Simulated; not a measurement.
# Ge2Pt3: substituted relatives, part 2 of 3

What happens to the structure of Ge2Pt3 under Ge → C? Each swap replaces an element on all its sites; cell and atoms are relaxed again.

DFT PBEsol, scalar-relativistic, plane waves, PAW.

## 6. Rough relaxation on the coarse mesh (Pt3C2)

Input file input.yaml:

```yaml
crystal:
  lattice:
    - [3.1573430864, 0.0, -0.0007809184]
    - [0.0, 6.8847142977, 0.0]
    - [-1.5713713627, 0.0, 5.5023933757]
  atoms:
    - { symbol: C, position: [0.5, 0.0, 0.0] }
    - { symbol: C, position: [0.5, 0.5, 0.0] }
    - { symbol: C, position: [0.7561534437, 0.25, 0.5126492559] }
    - { symbol: C, position: [0.2438465563, 0.75, 0.4873507441] }
    - { symbol: Pt, position: [0.9655664022, 0.25, 0.9324040939] }
    - { symbol: Pt, position: [0.0344335978, 0.75, 0.0675959061] }
    - { symbol: Pt, position: [0.1606670267, 0.0583610305, 0.3209079085] }
    - { symbol: Pt, position: [0.8393329733, 0.9416389695, 0.6790920915] }
    - { symbol: Pt, position: [0.8393329733, 0.5583610305, 0.6790920915] }
    - { symbol: Pt, position: [0.1606670267, 0.4416389695, 0.3209079085] }
basis:
  ecutwfc: 420
kpoints:
  mp_grid: { grid: [6, 4, 4] }
hamiltonian:
  xc: pbesol
scf:
  occupations: { method: gaussian, width: 0.1 }
output:
  forces: true
  stress: true
  eigenvalues: true
relax:
  adjacent_minimum: "off"
  f_tol: 0.05
  max_steps: 60
  cell: { stress_tol: 0.5 }
```

The run is started by

```bash
> dft run input.yaml --threads 2 --pin off --max-ram 5120MiB --backend cpu --events-out ev --progress --plain --runs-dir out
```

Standard output:

```text
Warning: RAYON_NUM_THREADS=2 ignored (pool sized by the plan → 2); use --threads N
Engine: dft, x86_64-unknown-linux-gnu
Pseudopotentials: kind: paw
Pseudopotential: C, paw, valence charge 4, recommended cutoff 420 eV (normal), C.paw
Pseudopotential: Pt, paw, valence charge 18, recommended cutoff 420 eV (normal), Pt.paw
Functional definition: PBEsol
  exchange = pbesol_x
  correlation = pbesol_c
Crystal: 10 atoms, lattice volume = 119.599 Å³
Basis set: ecut = 420 eV, 2339 PW (Γ), exchange–correlation on 48×96×80 points (8 copies of the dense FFT grid, shifted against one another)
Bands: 75, of which v1, the nominal top of the filled ones, is band 62 counted from 1 (61 counted from 0)
Symmetry: 4 space group operations
Space group: P21/m (ITA 11), of the structure as read, at distance tolerance 4.9e-5 Å
k-points: 42 of 96
Non-local potential: C, projectors of the file, l = 0: 2, l = 1: 2, l = 2: 1
Non-local potential: Pt, projectors of the file, l = 0: 3, l = 1: 2, l = 2: 2, l = 3: 1
PAW form: soft (Blöchl's): semilocal exchange-correlation on the pseudo side does not see the compensation charge
PAW frozen core: C, regenerated for the run's functional, and the local potential with it (the file was generated under x = pbe(κ = 0.804, μ = 0.2195149727645171), c = pbe(β = 0.06672455060314922))
PAW frozen core: Pt, regenerated for the run's functional, and the local potential with it (the file was generated under x = pbe(κ = 0.804, μ = 0.2195149727645171), c = pbe(β = 0.06672455060314922))
PAW one-centre angular grid: C, 110 points (default); XC on 64 Gauss nodes
PAW one-centre angular grid: Pt, 590 points (default); XC on 64 Gauss nodes
Initial density: superposition of atomic densities (neutral atoms: chi_scale 0, normalization atom), corrected by the library's trained network
Initial wavefunctions: pseudopotential atomic-orbital guess
Functional: x = pbesol(κ = 0.804, μ = 0.12345679012345678), c = pbesol(β = 0.046)
SCF iter   1: F=—  HF=-75276.390820 eV  |F-HF|=—  |Δ(HF+E_count)|=         —  Δρ=1.16e-2  dr2=8.86e-2  ethr=1.77e-3  ⟨swp⟩=5.9  Hψ=10872  notcnv=0  defer=17
preconditioner: auto → Kerker (q_TF=auto, 2.745 Å⁻¹)  [metal: Δε(μ)=0.014 eV  Ē_g=8.337 eV  σ=0.100 eV  W_gap=0.08  n_scr=38 (ndim 8)  ℏωp=29.6 eV  f_vac=0.000  D(μ)=6.54/eV (n_scr^D=62)]
SCF iter   2: F=—  HF=-75276.376150 eV  |F-HF|=—  |Δ(HF+E_count)|=   1.47e-2  Δρ=6.26e-3  dr2=2.91e-2  ethr=7.14e-5  ⟨swp⟩=2.0  Hψ=4118  notcnv=0  defer=18
SCF iter   3: F=—  HF=-75276.369054 eV  |F-HF|=—  |Δ(HF+E_count)|=   7.10e-3  Δρ=7.00e-4  dr2=5.45e-4  ethr=2.35e-5  ⟨swp⟩=2.0  Hψ=4547  notcnv=0  defer=18
SCF iter   4: F=—  HF=-75276.369038 eV  |F-HF|=—  |Δ(HF+E_count)|=   1.67e-5  Δρ=1.75e-4  dr2=5.23e-5  ethr=4.39e-7  ⟨swp⟩=2.1  Hψ=4185  notcnv=0  defer=18
SCF iter   5: F=—  HF=-75276.369024 eV  |F-HF|=—  |Δ(HF+E_count)|=   1.32e-5  Δρ=5.20e-5  dr2=5.14e-6  ethr=4.22e-8  ⟨swp⟩=2.4  Hψ=4311  notcnv=0  defer=18
SCF iter   6: F=—  HF=-75276.369024 eV  |F-HF|=—  |Δ(HF+E_count)|=   1.69e-7  Δρ=1.27e-5  dr2=2.10e-7  ethr=4.14e-9  ⟨swp⟩=2.0  Hψ=4370  notcnv=0  defer=18
SCF iter   7: F=-75276.369024 eV  HF=-75276.369024 eV  |F-HF|=5.69e-9  |Δ(HF+E_count)|=   6.84e-9  Δρ=2.60e-6  dr2=1.35e-8  ethr=8.06e-11  ⟨swp⟩=9.0  Hψ=11767  notcnv=0
SCF 1 converged in 7 iterations: F = -75276.369024 eV  dr2 = 1.35e-8
relax step   1: F+E_penalty+E_count = -75276.36902422 eV  Δ(F+E_penalty+E_count) = +0.000e0 eV  max|allowed force component| = 1.890e0 eV/Å  Δτ_max = 0.0000 Å  P = +5.453 GPa  Ω = 119.599 Å³  (7 SCF iters, dr2 threshold 1.00e-7 eV, accepted)
[... from here on, the SCF cycles and remarks between the steps are left out ...]
relax step   2: F+E_penalty+E_count = -75277.21083271 eV  Δ(F+E_penalty+E_count) = -8.418e-1 eV  max|allowed force component| = 7.405e-1 eV/Å  Δτ_max = 0.0871 Å  P = -3.069 GPa  Ω = 120.611 Å³  energy of the carried Pulay correction = -1.255e-3 eV  (6 SCF iters, dr2 threshold 1.00e-6 eV, accepted)
relax step   3: F+E_penalty+E_count = -75277.79230098 eV  Δ(F+E_penalty+E_count) = -5.815e-1 eV  max|allowed force component| = 1.177e0 eV/Å  Δτ_max = 0.1034 Å  P = +6.157 GPa  Ω = 115.865 Å³  energy of the carried Pulay correction = +4.725e-3 eV  (7 SCF iters, dr2 threshold 1.00e-6 eV, accepted)
relax step   4: F+E_penalty+E_count = -75278.62608324 eV  Δ(F+E_penalty+E_count) = -8.338e-1 eV  max|allowed force component| = 1.202e0 eV/Å  Δτ_max = 0.1727 Å  P = +10.743 GPa  Ω = 114.254 Å³  energy of the carried Pulay correction = +6.810e-3 eV  (6 SCF iters, dr2 threshold 1.00e-6 eV, accepted)
relax step   5: F+E_penalty+E_count = -75279.24817567 eV  Δ(F+E_penalty+E_count) = -6.221e-1 eV  max|allowed force component| = 1.431e0 eV/Å  Δτ_max = 0.1825 Å  P = +6.977 GPa  Ω = 117.060 Å³  energy of the carried Pulay correction = +3.197e-3 eV  (6 SCF iters, dr2 threshold 1.00e-6 eV, accepted)
relax step   6: F+E_penalty+E_count = -75279.66426426 eV  Δ(F+E_penalty+E_count) = -4.161e-1 eV  max|allowed force component| = 1.090e0 eV/Å  Δτ_max = 0.2000 Å  P = +1.698 GPa  Ω = 120.908 Å³  energy of the carried Pulay correction = -1.622e-3 eV  (6 SCF iters, dr2 threshold 1.00e-6 eV, accepted)
relax step   7: F+E_penalty+E_count = -75279.99721844 eV  Δ(F+E_penalty+E_count) = -3.330e-1 eV  max|allowed force component| = 3.427e-1 eV/Å  Δτ_max = 0.2000 Å  P = +0.302 GPa  Ω = 121.616 Å³  energy of the carried Pulay correction = -2.491e-3 eV  (6 SCF iters, dr2 threshold 1.00e-6 eV, accepted)
relax step   8: F+E_penalty+E_count = -75280.31794978 eV  Δ(F+E_penalty+E_count) = -3.207e-1 eV  max|allowed force component| = 2.705e-1 eV/Å  Δτ_max = 0.1954 Å  P = -0.145 GPa  Ω = 121.481 Å³  energy of the carried Pulay correction = -2.326e-3 eV  (6 SCF iters, dr2 threshold 1.00e-6 eV, accepted)
relax step   9: F+E_penalty+E_count = -75280.44146500 eV  Δ(F+E_penalty+E_count) = -1.235e-1 eV  max|allowed force component| = 2.624e-1 eV/Å  Δτ_max = 0.2000 Å  P = +0.512 GPa  Ω = 120.570 Å³  energy of the carried Pulay correction = -1.204e-3 eV  (6 SCF iters, dr2 threshold 1.00e-6 eV, accepted)
relax step  10: F+E_penalty+E_count = -75280.54771354 eV  Δ(F+E_penalty+E_count) = -1.062e-1 eV  max|allowed force component| = 2.621e-1 eV/Å  Δτ_max = 0.1926 Å  P = +0.956 GPa  Ω = 120.373 Å³  energy of the carried Pulay correction = -9.601e-4 eV  (6 SCF iters, dr2 threshold 1.00e-6 eV, accepted)
relax step  11: F+E_penalty+E_count = -75280.72427943 eV  Δ(F+E_penalty+E_count) = -1.766e-1 eV  max|allowed force component| = 4.772e-1 eV/Å  Δτ_max = 0.1952 Å  P = +1.094 GPa  Ω = 119.966 Å³  energy of the carried Pulay correction = -4.556e-4 eV  (6 SCF iters, dr2 threshold 1.00e-6 eV, accepted)
relax step  12: F+E_penalty+E_count = -75280.78160186 eV  Δ(F+E_penalty+E_count) = -5.732e-2 eV  max|allowed force component| = 5.208e-1 eV/Å  Δτ_max = 0.1949 Å  P = +1.818 GPa  Ω = 119.551 Å³  energy of the carried Pulay correction = +6.004e-5 eV  (6 SCF iters, dr2 threshold 1.00e-6 eV, accepted)
relax step  13: F+E_penalty+E_count = -75280.85880147 eV  Δ(F+E_penalty+E_count) = -7.720e-2 eV  max|allowed force component| = 2.382e-1 eV/Å  Δτ_max = 0.1386 Å  P = +1.016 GPa  Ω = 120.184 Å³  energy of the carried Pulay correction = -7.264e-4 eV  (6 SCF iters, dr2 threshold 1.00e-6 eV, accepted)
relax step  14: F+E_penalty+E_count = -75280.61536255 eV  Δ(F+E_penalty+E_count) = +2.434e-1 eV  max|allowed force component| = 1.069e0 eV/Å  Δτ_max = 0.1914 Å  P = +1.588 GPa  Ω = 120.264 Å³  energy of the carried Pulay correction = -8.260e-4 eV  (6 SCF iters, dr2 threshold 1.00e-6 eV, rejected (line search))
relax step  15: F+E_penalty+E_count = -75280.90195199 eV  Δ(F+E_penalty+E_count) = -4.315e-2 eV  max|allowed force component| = 2.145e-1 eV/Å  Δτ_max = 0.0535 Å  P = -0.447 GPa  Ω = 120.451 Å³  energy of the carried Pulay correction = -1.057e-3 eV  (8 SCF iters, accepted)
relax step  16: F+E_penalty+E_count = -75280.89938099 eV  Δ(F+E_penalty+E_count) = +2.571e-3 eV  max|allowed force component| = 2.664e-1 eV/Å  Δτ_max = 0.0326 Å  P = +0.741 GPa  Ω = 120.074 Å³  energy of the carried Pulay correction = -5.904e-4 eV  (6 SCF iters, dr2 threshold 1.00e-6 eV, rejected (line search))
relax step  17: F+E_penalty+E_count = -75280.90922399 eV  Δ(F+E_penalty+E_count) = -7.272e-3 eV  max|allowed force component| = 1.682e-2 eV/Å  Δτ_max = 0.0123 Å  P = -0.109 GPa  Ω = 120.358 Å³  energy of the carried Pulay correction = -9.422e-4 eV  (6 SCF iters, accepted)
relax step  18: F+E_penalty+E_count = -75280.95253448 eV  Δ(F+E_penalty+E_count) = -4.331e-2 eV  max|allowed force component| = 1.963e-2 eV/Å  Δτ_max = 0.0000 Å  P = +0.378 GPa  Ω = 120.358 Å³  stress off target by 1.05e0 GPa  SCF on the basis re-selected at this cell (its energy is not comparable with the rows above)  (6 SCF iters)
relax step  19: F+E_penalty+E_count = -75280.95564877 eV  Δ(F+E_penalty+E_count) = -3.114e-3 eV  max|allowed force component| = 1.032e-2 eV/Å  Δτ_max = 0.0168 Å  P = -0.054 GPa  Ω = 120.528 Å³  energy of the carried Pulay correction = -2.622e-4 eV  (6 SCF iters, dr2 threshold 1.00e-6 eV, accepted)
relax step  20: F+E_penalty+E_count = -75280.95598414 eV  Δ(F+E_penalty+E_count) = -3.354e-4 eV  max|allowed force component| = 1.035e-2 eV/Å  Δτ_max = 0.0000 Å  P = -0.056 GPa  Ω = 120.528 Å³  stress off target by 1.48e-1 GPa  SCF on the basis re-selected at this cell (its energy is not comparable with the rows above)  (7 SCF iters)
basis re-selected at this cell: Δ(F+E_penalty+E_count) = -3.354e-4 eV, ΔP = -0.001 GPa vs the last step (what re-selecting the basis moved, of the pressure what is left beyond the Pulay correction that the steps carried, after the strain that the cell walked since its last selection, with what the two solves' SCF thresholds leave and, on support functions, any second-order correction that the steps lacked; it is no measure of the basis error at this ecutwfc). This SCF's stress stands 1.48e-1 GPa from its target on what of the cell is left free (relax.cell.stress_tol is 5.00e-1 GPa) and its largest allowed force component is 1.03e-2 eV/Å (relax.f_tol is 5.00e-2 eV/Å): within both
SCF converged after 7 iterations
Free energy (F): -75280.955984 eV
Harris-Foulkes:  -75280.955984 eV  (|F-HF|=4.37e-11)
Internal energy: -75280.932267 eV  (E = F + TS)
E sigma→0 (E₀):  -75280.944126 eV
Entropy (-TS):   -0.023717 eV (-2.372 meV/atom)
Fermi energy:    20.302027 eV
--- Per-component energies (eV) ---
  E_band       = -998.604247
  E_kinetic    = 4169.503122
  E_local      = -10329.865101  (includes V_loc(G=0)·N_el)
  E_nonlocal   = 1322.177987
  E_hartree    = 3828.887365
  E_xc         = -1750.643686
  E_vxc        = -2049.044571  (∫ρ·V_xc dr)
  E_paw        = -56276.059525  (= ΣΔE_a)
  E_vpaw       = -1769.151537  (= ΣTr[D̂ρ^β])
  E_aug_tail   = 0.001126  (compensation charges beyond the density's cutoff)
  E_ewald      = -16246.739843
  E_core_change = 1.806289  (= ΣΔE_core)
  E_smearing   = -0.023717  (= −TS)
  E_closure    = 0.000000  (closes the sum)
  Σ components = -75280.955984   (vs F -75280.955984, Δ=0.00e0)
--- Forces (eV/Å), atoms counted from 1 ---
  atom   1  C      0.00000000     0.00000000     0.00000000
  atom   2  C      0.00000000     0.00000000     0.00000000
  atom   3  C     -0.00008961     0.00000000     0.00130947
  atom   4  C      0.00008961     0.00000000    -0.00130947
  atom   5  Pt    -0.00251860     0.00000000     0.00068469
  atom   6  Pt     0.00251860     0.00000000    -0.00068469
  atom   7  Pt     0.00148073     0.00143331    -0.01034695
  atom   8  Pt    -0.00148073    -0.00143331     0.01034695
  atom   9  Pt    -0.00148073     0.00143331     0.01034695
  atom  10  Pt     0.00148073    -0.00143331    -0.01034695
  max |Σ_I F_I| component: 1.73e-18 eV/Å
--- Stress (GPa, compression-positive) ---
       -0.095913       0.000000       0.085704
        0.000000      -0.064275       0.000000
        0.085704       0.000000      -0.006507
  P = ⅓ Tr σ = -0.0556 GPa (-0.556 kbar)
--- Band table (eV; the first three rows and the last of 42) ---
  k-point 0: bands = ["-79.0296", "-79.0215", "-79.0149", "-79.0069", "-78.9454", "-78.9452", "-33.4288", "-33.4244", "-33.3782", "-33.3727", "-33.3097", "-33.2936", "-33.2763", "-33.2588", "-33.2462", "-33.2307", "-33.2126", "-33.1696", "-33.1530", "-33.0195", "-33.0141", "-32.9164", "-32.8150", "-32.8136", "5.5489", "7.2379", "7.3535", "8.6387", "11.3786", "12.2537", "12.6489", "12.9425", "13.1886", "13.6533", "13.7089", "13.7194", "13.7422", "14.2091", "14.4360", "15.0526", "15.1905", "15.2168", "15.7397", "15.7920", "15.8091", "15.8786", "16.0244", "16.4589", "16.5797", "17.0553", "17.3660", "17.4149", "17.8160", "17.8339", "17.8601", "17.9037", "17.9650", "18.2775", "18.3861", "19.1272", "19.2968", "19.5139", "19.8006", "20.1977", "20.9398", "22.7921", "22.8492", "22.9215", "23.3056", "23.9504", "24.5321", "25.4947", "25.5480", "25.9820", "28.5550"]
[... 3 lines left out ...]
--- Relaxed structure (18 steps of the walk, 16 accepted, 2 SCFs on fresh bases) ---
  F+E_penalty+E_count = -75280.95598414 eV   max|allowed force component| = 1.035e-2 eV/Å   (the final SCF, on the basis selected at the relaxed cell)
  cell:  # Å, volume = 120.5284 Å³
    - [2.968504142198305, -4.4824757535042644e-17, 0.40299882143288]
    - [-9.775884495412141e-17, 7.186378895043625, -6.731069200162969e-17]
    - [-0.773699338950874, -3.148343518690766e-17, 5.544874920052063]
  atoms:
    - { symbol: C, position: [0.49999999999999994, -1.0078695504075428e-19, 6.938893903907228e-18] }
    - { symbol: C, position: [0.49999999999999994, 0.49999999999999994, 6.938893903907228e-18] }
    - { symbol: C, position: [0.49921005067704133, 0.24999999999999997, 0.4211135148978054] }
    - { symbol: C, position: [0.5007899493229586, 0.75, 0.5788864851021944] }
    - { symbol: Pt, position: [0.50232534983091, 0.24999999999999997, 0.7882543863448207] }
    - { symbol: Pt, position: [0.49767465016908985, 0.75, 0.21174561365517897] }
    - { symbol: Pt, position: [-0.0015278385310478482, 0.06868783158485989, 0.27436110898335414] }
    - { symbol: Pt, position: [1.0015278385310478, 0.9313121684151403, 0.7256388910166458] }
    - { symbol: Pt, position: [1.0015278385310478, 0.56868783158486, 0.7256388910166458] }
    - { symbol: Pt, position: [-0.0015278385310478482, 0.43131216841514, 0.27436110898335414] }
```

Wall time 4.9 min (2 threads of AMD EPYC 7R43 (Zen 3), shared host); peak memory 0.66 GiB.

The steps of the relaxation:

| step | E - E(step 1) (eV/cell) | largest force component (eV/Å) | pressure (GPa) | volume (Å³) |
| --- | --- | --- | --- | --- |
| 1 | 0.0000 | 1.8899 | 5.45 | 119.60 |
| 2 | -0.8418 | 0.7405 | -3.07 | 120.61 |
| 3 | -1.4233 | 1.1770 | 6.16 | 115.87 |
| 4 | -2.2571 | 1.2016 | 10.74 | 114.25 |
| 5 | -2.8792 | 1.4310 | 6.98 | 117.06 |
| 6 | -3.2952 | 1.0900 | 1.70 | 120.91 |
| 7 | -3.6282 | 0.3427 | 0.30 | 121.62 |
| 8 | -3.9489 | 0.2705 | -0.14 | 121.48 |
| 9 | -4.0724 | 0.2624 | 0.51 | 120.57 |
| 10 | -4.1787 | 0.2621 | 0.96 | 120.37 |
| 11 | -4.3553 | 0.4772 | 1.09 | 119.97 |
| 12 | -4.4126 | 0.5208 | 1.82 | 119.55 |
| 13 | -4.4898 | 0.2382 | 1.02 | 120.18 |
| 14 | -4.2463 | 1.0688 | 1.59 | 120.26 |
| 15 | -4.5329 | 0.2145 | -0.45 | 120.45 |
| 16 | -4.5304 | 0.2664 | 0.74 | 120.07 |
| 17 | -4.5402 | 0.0168 | -0.11 | 120.36 |
| 18 | -4.5835 | 0.0196 | 0.38 | 120.36 |
| 19 | -4.5866 | 0.0103 | -0.05 | 120.53 |
| 20 | -4.5870 | 0.0103 | -0.06 | 120.53 |

Step 1 is the start. Steps 18, 20 each repeat the geometry before them on a plane-wave basis chosen anew, so the energy can jump there without any move. Steps 14, 16 were tried and not accepted.

Lengths and angles in the start's conventional setting:

|  | before | after | change |
| --- | --- | --- | --- |
| a (Å) | 3.157 | 2.996 | -5.1 % |
| b (Å) | 11.004 | 11.580 | +5.2 % |
| c (Å) | 6.885 | 7.186 | +4.4 % |
| γ (°) | 89.94 | 75.22 | -16.4 % |
| volume (Å³/atom) | 11.96 | 12.05 | +0.8 % |
| shortest distance (Å) | 2.309 | 2.055 | -11.0 % |
| space group (0.01 Å) | Cmcm | P2_1/m | changed |

(Continued in part 3 of 3.)
